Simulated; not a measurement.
# SbH2− (triplet): trial inputs and their diagnosis at a displaced geometry (v1)

3 inputs are run for SbH2− (triplet) as typed; the log has to tell whether the result can be used and what must change.

Method: the settings change from run to run; program: unnamed code, Gaussian basis.

20 further runs of the same task are left out: 7 that didn't finish, 13 set aside as unsound or not needed.

### 1 The geometry

The geometry is a PBE0/def2-TZVPD stationary point (not a proven minimum) with its atoms shifted at random (size 0.040 Å). No spin-orbit coupling is included. Elements past krypton take def2 core potentials.

3 atoms, charge -1, spin multiplicity 3.

Atoms are counted from 1 here; the program's logs count them from 0.

Bond lengths: Sb1–H2 2.122 Å, Sb1–H3 2.058 Å. Angles: H2–Sb1–H3 178.5°.

### 2 Attempt 1

in.yaml

```yaml
crystal:
  periodic: [false, false, false]
  atoms:
    - {symbol: Sb, position_ang: [-0.008167, -0.004767, 0.011452]}
    - {symbol: H, position_ang: [-0.008608, -0.013310, -1.111539]}
    - {symbol: H, position_ang: [0.016775, 0.018077, 1.100087]}
basis:
  gaussian: {orbitals: def2-mTZVP}
total_charge: -1
magnetization: {spin_polarized: false, initial_magnetization: 2}
correlation: {method: ccsdt, electrons: outside_noble_gas}
```

Run with:

```
> dft run in.yaml --threads 1 --pin off --events-out ev --progress --plain --max-ram 2393MiB
```

What it wrote, shortened:

```text
Functional definition: HF
  name "HF"
  cite "Fock, Z. Phys. 61, 126 (1930) doi:10.1007/BF01340294"
  parent pbe
[...]
815 factors; integrals over basis functions are off by at most 2.4e-7 eV
[...]
mean field -6522.55206921 eV, -239.6993673991 hartree, gradient 1.3e-10 eV, S^2 2.000000; 21 other end points of the search recorded, 0 dependent functions left out
[...]
determinant -6522.55206921 eV, -239.6993673991 hartree, with singles and doubles -6525.45753587 eV, -239.8061413293 hartree
determinant -6522.55081272 eV, -239.6993212238 hartree, with singles and doubles -6525.45640712 eV, -239.8060998486 hartree
determinant -6522.22274151 eV, -239.6872648291 hartree, with singles and doubles -6525.25449415 eV, -239.7986796836 hartree
determinant -6522.22210723 eV, -239.6872415197 hartree, with singles and doubles -6525.25365745 eV, -239.7986489356 hartree
determinant -6520.47833469 eV, -239.6231590608 hartree, with singles and doubles -6523.47275170 eV, -239.7332018563 hartree
determinant -6520.47727225 eV, -239.6231200168 hartree, with singles and doubles -6523.45443651 eV, -239.7325287853 hartree
determinant -6520.00603836 eV, -239.6058024911 hartree, with singles and doubles -6523.17302443 eV, -239.7221870823 hartree
determinant -6519.98037995 eV, -239.6048595617 hartree, with singles and doubles -6523.24782883 eV, -239.7249360934 hartree
determinant -6519.94411980 eV, -239.6035270258 hartree, with singles and doubles -6522.94548153 eV, -239.7138250349 hartree
determinant -6519.94239188 eV, -239.6034635260 hartree, with singles and doubles -6522.94252101 eV, -239.7137162378 hartree
determinant -6522.55206921 eV, -239.6993673991 hartree, with singles and doubles -6525.45745711 eV, -239.8061384348 hartree
determinant -6522.55081272 eV, -239.6993212238 hartree, with singles and doubles -6525.45632856 eV, -239.8060969615 hartree
determinant -6522.22274151 eV, -239.6872648291 hartree, with singles and doubles -6525.25460125 eV, -239.7986836194 hartree
determinant -6522.22210723 eV, -239.6872415197 hartree, with singles and doubles -6525.25376572 eV, -239.7986529142 hartree
9 core orbitals not correlated: weight in the atoms' cores, before any rotation towards them, 0.981 or more for the frozen orbitals, at most 0.014 for the correlated occupied ones
reference -6522.55206921 eV, -239.6993673991 hartree; 5, 3 occupied and 28, 30 virtual orbitals, 815 factors
second order -2.33555736 eV of doubles, -0.05515790 eV of singles
cycle   1  -2.75613320 eV  change   -3.6e-1 eV  update   5.9e-2
[...]
cycle  21  -2.98633972 eV  change   -3.5e-7 eV  update   3.7e-7
Total energy: -6525.53840893 eV, -239.8091133596 hartree
```

Wall time 20 s (1 thread of Arm Neoverse V1, shared host).

Diagnosis: The run converged, which proves nothing about the input. The coordinates are scaled by the bohr-ångström factor. The shortest distance is 1.09 Å, against 2.06 Å in the geometry of step 1. Its energy belongs to another geometry. Cure: restore the coordinates in ångström.

### 3 Attempt 2

in.yaml

```yaml
crystal:
  periodic: [false, false, false]
  atoms:
    - {symbol: Sb, position_ang: [-0.015433, -0.009008, 0.021640]}
    - {symbol: H, position_ang: [-0.016266, -0.025151, -2.100413]}
    - {symbol: H, position_ang: [0.031698, 0.034159, 2.078773]}
basis:
  gaussian: {orbitals: def2-SVP, fitting: {mean_field: def2-universal-jkfit}}
total_charge: -1
magnetization: {spin_polarized: false, initial_magnetization: 2}
correlation: {method: sc_nevpt2, electrons: outside_noble_gas}
accuracy: high
```

Same command.

What it wrote:

```text
Error: this correlation method needs an active space: name one as the reference
```

Wall time 0.03 s (1 thread of Arm Neoverse V1, shared host).

Diagnosis: The run was refused. This method needs an active space and has none. Cure: add an active_space block.

### 4 Attempt 3

in.yaml

```yaml
crystal:
  periodic: [false, false, false]
  atoms:
    - {symbol: Sb, position_ang: [-0.015433, -0.009008, 0.021640]}
    - {symbol: H, position_ang: [-0.016266, -0.025151, -2.100413]}
    - {symbol: H, position_ang: [0.031698, 0.034159, 2.078773]}
basis:
  gaussian: {orbitals: def2-SVPD}
total_charge: -1
magnetization: {spin_polarized: false, initial_magnetization: 2}
correlation: {active_space: {ras: {orbitals: [12, 2, 34], electrons: 23, max_holes: 2, max_particles: 2}, fixed_orbitals: true}}
accuracy: high
scf: {lower_state_search: light}
output: {forces: true}
```

Same command.

What it wrote:

```text
Functional definition: HF
  name "HF"
  cite "Fock, Z. Phys. 61, 126 (1930) doi:10.1007/BF01340294"
  parent pbe
  exchange = exact_x
  correlation = 0
1043 factors; integrals over basis functions are off by at most 2.7e-9 eV
mean field evaluation 1: about -6538.3369 eV, gradient 1.2e1 eV
mean field evaluation 2: about -6538.3570 eV, gradient 1.2e1 eV
mean field evaluation 4: about -6539.2212 eV, gradient 7.8e-1 eV
mean field evaluation 8: about -6539.2281 eV, gradient 2.1e-1 eV
mean field evaluation 16: about -6539.2290 eV, gradient 9.5e-7 eV
mean field evaluation 32: about -6538.7230 eV, gradient 3.1e-4 eV
mean field evaluation 64: about -6539.2288 eV, gradient 3.7e-2 eV
mean field evaluation 96: about -6538.5838 eV, gradient 1.9e0 eV
mean field -6539.22897859 eV, -240.3122325146 hartree, gradient 5.1e-8 eV, S^2 2.000000; 10 other end points of the search recorded, 0 dependent functions left out
reference -6539.22897859 eV, -240.3122325146 hartree; 14, 12 occupied and 34, 36 virtual orbitals, 1043 factors
Error: 23 electrons in 48 orbitals form no window around the highest filled level of the reference
```

Wall time 2.3 s (1 thread of Arm Neoverse V1, shared host).

Diagnosis: The run stopped with an error. The electron count of the restricted space is wrong. Fix: count the correlated electrons again.

### 5 How the runs ended

```
attempt                     level                ended                                                   cause    time
      1  CCSDT on ROHF/def2-mTZVP            converged  the coordinates are scaled by the bohr-ångström factor    20 s
      2      'sc_nevpt2'/def2-SVP              refused          this method needs an active space and has none  0.03 s
      3            CISD/def2-SVPD  stopped by an error     the electron count of the restricted space is wrong   2.3 s
```

1 converged, 1 refused, 1 stopped by an error. The input that converges on a wrong geometry or spin is the dangerous one: no error points at it, so geometry and ⟨S²⟩ have to be checked.
